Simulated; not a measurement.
**MoH4 (septet): the correlation ladder at a displaced geometry (v2), def2-SVP**

How much of the correlation energy of MoH4 (septet) does each wave-function method recover here?

Method: def2-SVP, core rule «outside noble gas», up to 4 orbitals frozen; program: unnamed code, Gaussian basis.

Plan: UHF; CCSD(T) on ROHF; CCSD(T) on UHF; CISD; CCSDT(Q) on ROHF; CCSDT(Q) on UHF; CASSCF and MRCISD+Q, 10 electrons in 10 orbitals; CASSCF and MRCISD+Q(relaxed), 10 electrons in 10 orbitals; CASSCF and NEVPT2, 10 electrons in 10 orbitals.

24 further runs of the same task are left out: 5 for a known fault of the program, 10 that didn't finish, 9 set aside as unsound or not needed.

## 1. The system

The geometry is a PBE0/def2-TZVP stationary point (not a proven minimum) with its atoms shifted at random (size 0.100 Å). No spin-orbit coupling is included. Elements past krypton take def2 core potentials.

5 atoms, charge 0, spin multiplicity 7.

Atoms are counted from 1 here; the program's logs count them from 0.

Bond lengths: Mo1–H2 1.826 Å, Mo1–H3 1.826 Å, Mo1–H4 1.734 Å, Mo1–H5 1.935 Å. Angles: H2–Mo1–H3 90.1°, H2–Mo1–H4 91.4°, H2–Mo1–H5 171.6°, H3–Mo1–H4 176.5°, H3–Mo1–H5 89.0°, H4–Mo1–H5 89.0°.

As a file:

```xyz
5

Mo    0.00369    0.00195    0.00045
H    -0.16118    1.29132    1.28334
H    -0.08386   -1.29340    1.28486
H    -0.00215    1.19393   -1.25892
H    -0.10451   -1.37750   -1.35211
```

In the tables R marks a restricted open-shell determinant and U an unrestricted one; 'valence' is the active space of 10 electrons in 10 orbitals; energies count from the table's Hartree-Fock row.

## 2. UHF

File in.yaml:

```yaml
crystal:
  periodic: [false, false, false]
  atoms:
    - {symbol: Mo, position_ang: [0.003695, 0.001950, 0.000450]}
    - {symbol: H, position_ang: [-0.161179, 1.291324, 1.283344]}
    - {symbol: H, position_ang: [-0.083859, -1.293400, 1.284863]}
    - {symbol: H, position_ang: [-0.002150, 1.193931, -1.258923]}
    - {symbol: H, position_ang: [-0.104509, -1.377502, -1.352106]}
basis:
  gaussian: {orbitals: def2-SVP}
magnetization: {spin_polarized: true, initial_magnetization: 6}
hamiltonian: {xc: hf}
output: {orbitals: {seedname: orbitals}}
```

Command:

```bash
> dft run in.yaml --threads 1 --pin off --events-out ev --progress --plain --max-ram 2393MiB
```

Standard output:

```text
Functional definition: HF
  name "HF"
  cite "Fock, Z. Phys. 61, 126 (1930) doi:10.1007/BF01340294"
  parent pbe
  exchange = exact_x
  correlation = 0
535 factors; integrals over basis functions are off by at most 1.2e-3 eV
mean field evaluation 1: about -1892.4738 eV, gradient 1.1e1 eV
mean field evaluation 2: about -1892.6770 eV, gradient 1.1e1 eV
mean field evaluation 4: about -1893.7090 eV, gradient 2.4e0 eV
mean field evaluation 8: about -1893.8613 eV, gradient 8.2e-1 eV
mean field evaluation 16: about -1894.1708 eV, gradient 1.9e-5 eV
mean field evaluation 32: about -1893.9286 eV, gradient 1.2e-1 eV
mean field evaluation 64: about -1893.6292 eV, gradient 4.5e-2 eV
mean field -1894.17084339 eV, -69.6094945796 hartree, gradient 4.6e-5 eV, S^2 12.017090; 3 other end points of the search recorded, 0 dependent functions left out
reference -1894.17084339 eV, -69.6094945796 hartree; 12, 6 occupied and 39, 45 virtual orbitals, 535 factors
Total energy: -1894.17084339 eV, -69.6094945796 hartree
```

Run time: 0.69 s. Hardware: 1 thread of Arm Neoverse V2, shared host.

From the report: ⟨S²⟩ of the determinant 12.017 (pure septet: 12.00).

## 3. CCSD(T) on ROHF

Edit in.yaml of step 2 so:

```diff
@@ -10,4 +10,3 @@
   gaussian: {orbitals: def2-SVP}
-magnetization: {spin_polarized: true, initial_magnetization: 6}
-hamiltonian: {xc: hf}
-output: {orbitals: {seedname: orbitals}}
+magnetization: {spin_polarized: false, initial_magnetization: 6}
+correlation: {method: ccsd_t, electrons: outside_noble_gas}
```

Launched as before.

Standard output (excerpt; [...] marks lines left out):

```text
Functional definition: HF
  name "HF"
  cite "Fock, Z. Phys. 61, 126 (1930) doi:10.1007/BF01340294"
  parent pbe
[...]
535 factors; integrals over basis functions are off by at most 1.2e-3 eV
[...]
mean field -1894.02520103 eV, -69.6041423214 hartree, gradient 3.3e-6 eV, S^2 12.000000; 15 other end points of the search recorded, 0 dependent functions left out
[...]
determinant -1894.02520103 eV, -69.6041423214 hartree, with singles and doubles -1898.54348250 eV, -69.7701861027 hartree
determinant -1893.80104052 eV, -69.5959045745 hartree, with singles and doubles -1898.50738578 eV, -69.7688595728 hartree
determinant -1893.75686699 eV, -69.5942812275 hartree, with singles and doubles -1898.46122557 eV, -69.7671632164 hartree
determinant -1893.73355326 eV, -69.5934244637 hartree, with singles and doubles -1897.35708157 eV, -69.7265866730 hartree
[...]
determinant -1893.54684482 eV, -69.5865630548 hartree, with singles and doubles -1898.52576702 eV, -69.7695350711 hartree
determinant -1893.25220334 eV, -69.5757351804 hartree, with singles and doubles -1898.65357990 eV, -69.7742321078 hartree
determinant -1893.20502737 eV, -69.5740014955 hartree, with singles and doubles -1898.65931123 eV, -69.7744427302 hartree
4 core orbitals not correlated: weight in the atoms' cores, before any rotation towards them, 0.999 or more for the frozen orbitals, at most 0.000 for the correlated occupied ones
reference -1893.20502737 eV, -69.5740014955 hartree; 8, 2 occupied and 39, 45 virtual orbitals, 535 factors
second order -4.50319185 eV of doubles, -0.16984251 eV of singles
cycle   1  -4.79308340 eV  change   -8.8e-1 eV  update   8.8e-2
[...]
cycle  17  -5.45428422 eV  change   -3.7e-7 eV  update   2.0e-6
perturbative correction -0.19854676 eV, -0.0072964587 hartree
WARN: these amplitudes may be one of several solutions (largest doubles amplitude 0.09, level shift 4.95 eV)
Total energy: -1898.85785835 eV, -69.7817392024 hartree
```

Run time: 13 s. Hardware: 1 thread of Arm Neoverse V2, shared host.

From the report: correlation -5.6528 eV; T1 0.052; largest double amplitude 0.09. The report flags that the cluster equations may have other roots.

## 4. CCSD(T) on UHF

Edit in.yaml of step 3 so:

```diff
@@ -10,3 +10,3 @@
   gaussian: {orbitals: def2-SVP}
-magnetization: {spin_polarized: false, initial_magnetization: 6}
+magnetization: {spin_polarized: true, initial_magnetization: 6}
 correlation: {method: ccsd_t, electrons: outside_noble_gas}
```

Launched as before.

Standard output (excerpt; [...] marks lines left out):

```text
Functional definition: HF
  name "HF"
  cite "Fock, Z. Phys. 61, 126 (1930) doi:10.1007/BF01340294"
  parent pbe
[...]
535 factors; integrals over basis functions are off by at most 1.2e-3 eV
[...]
mean field -1894.17084339 eV, -69.6094945796 hartree, gradient 2.8e-6 eV, S^2 12.017090; 9 other end points of the search recorded, 0 dependent functions left out
determinant -1894.17084339 eV, -69.6094945796 hartree, with singles and doubles -1898.51686269 eV, -69.7692078427 hartree
determinant -1893.92930937 eV, -69.6006183679 hartree, with singles and doubles -1897.42008655 eV, -69.7289020633 hartree
determinant -1893.74813354 eV, -69.5939602791 hartree, with singles and doubles -1898.72553358 eV, -69.7768763567 hartree
determinant -1893.62933937 eV, -69.5895946739 hartree, with singles and doubles -1897.14064171 eV, -69.7186326548 hartree
determinant -1893.58064410 eV, -69.5878051555 hartree, with singles and doubles -1897.24877837 eV, -69.7226066036 hartree
determinant -1893.57103492 eV, -69.5874520249 hartree, with singles and doubles -1898.08000263 eV, -69.7531535317 hartree
determinant -1893.41531161 eV, -69.5817292985 hartree, with singles and doubles -1897.31887149 eV, -69.7251824785 hartree
determinant -1894.17084339 eV, -69.6094945796 hartree, with singles and doubles -1898.65226717 eV, -69.7741838659 hartree
determinant -1893.74813354 eV, -69.5939602791 hartree, with singles and doubles -1898.71119265 eV, -69.7763493371 hartree
4 core orbitals not correlated: weight in the atoms' cores, before any rotation towards them, 0.999 or more for the frozen orbitals, at most 0.001 for the correlated occupied ones
reference -1894.17084339 eV, -69.6094945796 hartree; 8, 2 occupied and 39, 45 virtual orbitals, 535 factors
second order -3.42665483 eV of doubles, -0.00000000 eV of singles
cycle   1  -4.48142363 eV  change    1.5e-7 eV  update   3.7e-6
perturbative correction -0.21840288 eV, -0.0080261578 hartree
Total energy: -1898.87066991 eV, -69.7822100184 hartree
```

It took 8.5 s on 1 thread of Arm Neoverse V2, shared host.

From the report: ⟨S²⟩ of the determinant 12.017 (pure septet: 12.00); correlation -4.6998 eV; T1 0.109; largest double amplitude 0.05.

## 5. CISD

Edit in.yaml of step 4 so:

```diff
@@ -10,3 +10,3 @@
   gaussian: {orbitals: def2-SVP}
-magnetization: {spin_polarized: true, initial_magnetization: 6}
-correlation: {method: ccsd_t, electrons: outside_noble_gas}
+magnetization: {spin_polarized: false, initial_magnetization: 6}
+correlation: {active_space: {ras: {orbitals: [2, 6, 39], electrons: 10, max_holes: 2, max_particles: 2}, fixed_orbitals: true}}
```

The command is unchanged.

Standard output:

```text
Functional definition: HF
  name "HF"
  cite "Fock, Z. Phys. 61, 126 (1930) doi:10.1007/BF01340294"
  parent pbe
  exchange = exact_x
  correlation = 0
535 factors; integrals over basis functions are off by at most 1.2e-3 eV
mean field evaluation 1: about -1892.2397 eV, gradient 1.0e1 eV
mean field evaluation 2: about -1892.4599 eV, gradient 1.0e1 eV
mean field evaluation 4: about -1893.3180 eV, gradient 3.9e0 eV
mean field evaluation 8: about -1893.1598 eV, gradient 3.4e0 eV
mean field evaluation 16: about -1894.0252 eV, gradient 2.3e-5 eV
mean field evaluation 32: about -1893.3616 eV, gradient 5.0e0 eV
mean field -1894.02520103 eV, -69.6041423214 hartree, gradient 3.3e-6 eV, S^2 12.000000; 5 other end points of the search recorded, 0 dependent functions left out
reference -1894.02520103 eV, -69.6041423214 hartree; 12, 6 occupied and 39, 45 virtual orbitals, 535 factors
state -1898.24511022 eV, -69.7592211239 hartree
Total energy: -1898.24511022 eV, -69.7592211239 hartree
```

It took 18 s on 1 thread of Arm Neoverse V2, shared host.

From the report: 515,296 determinants.

## 6. CCSDT(Q) on ROHF

Edit in.yaml of step 5 so:

```diff
@@ -11,2 +11,2 @@
 magnetization: {spin_polarized: false, initial_magnetization: 6}
-correlation: {active_space: {ras: {orbitals: [2, 6, 39], electrons: 10, max_holes: 2, max_particles: 2}, fixed_orbitals: true}}
+correlation: {method: ccsdt_q, electrons: outside_noble_gas}
```

Same command.

Standard output (excerpt; [...] marks lines left out):

```text
Functional definition: HF
  name "HF"
  cite "Fock, Z. Phys. 61, 126 (1930) doi:10.1007/BF01340294"
  parent pbe
[...]
960 factors; integrals over basis functions are off by at most 2.2e-7 eV
[...]
mean field -1894.02528802 eV, -69.6041455181 hartree, gradient 3.3e-6 eV, S^2 12.000000; 15 other end points of the search recorded, 0 dependent functions left out
[...]
determinant -1894.02528802 eV, -69.6041455181 hartree, with singles and doubles -1898.54353237 eV, -69.7701879354 hartree
determinant -1893.80112271 eV, -69.5959075951 hartree, with singles and doubles -1898.50743578 eV, -69.7688614103 hartree
determinant -1893.75695081 eV, -69.5942843077 hartree, with singles and doubles -1898.46127292 eV, -69.7671649567 hartree
determinant -1893.73364376 eV, -69.5934277896 hartree, with singles and doubles -1897.35713816 eV, -69.7265887525 hartree
[...]
determinant -1893.54692390 eV, -69.5865659611 hartree, with singles and doubles -1898.52581949 eV, -69.7695369992 hartree
determinant -1893.25228346 eV, -69.5757381246 hartree, with singles and doubles -1898.65363260 eV, -69.7742340444 hartree
determinant -1893.20510195 eV, -69.5740042362 hartree, with singles and doubles -1898.65936270 eV, -69.7744446215 hartree
4 core orbitals not correlated: weight in the atoms' cores, before any rotation towards them, 0.999 or more for the frozen orbitals, at most 0.000 for the correlated occupied ones
reference -1893.20510195 eV, -69.5740042362 hartree; 8, 2 occupied and 39, 45 virtual orbitals, 960 factors
second order -4.50316845 eV of doubles, -0.16984570 eV of singles
cycle   1  -4.79306034 eV  change   -8.8e-1 eV  update   9.1e-2
[...]
cycle  25  -5.68275737 eV  change    1.7e-7 eV  update   2.1e-7
perturbative correction -0.01511266 eV, -0.0005553799 hartree
WARN: these amplitudes may be one of several solutions (largest doubles amplitude 0.10, level shift 4.95 eV)
Total energy: -1898.90297198 eV, -69.7833970976 hartree
```

Wall time 95 s (1 thread of Arm Neoverse V2, shared host); peak memory 0.81 GiB.

From the report: correlation -5.6979 eV; T1 0.052; largest double amplitude 0.10. The report flags that the cluster equations may have other roots.

(Part 1 of 2 ends here.)
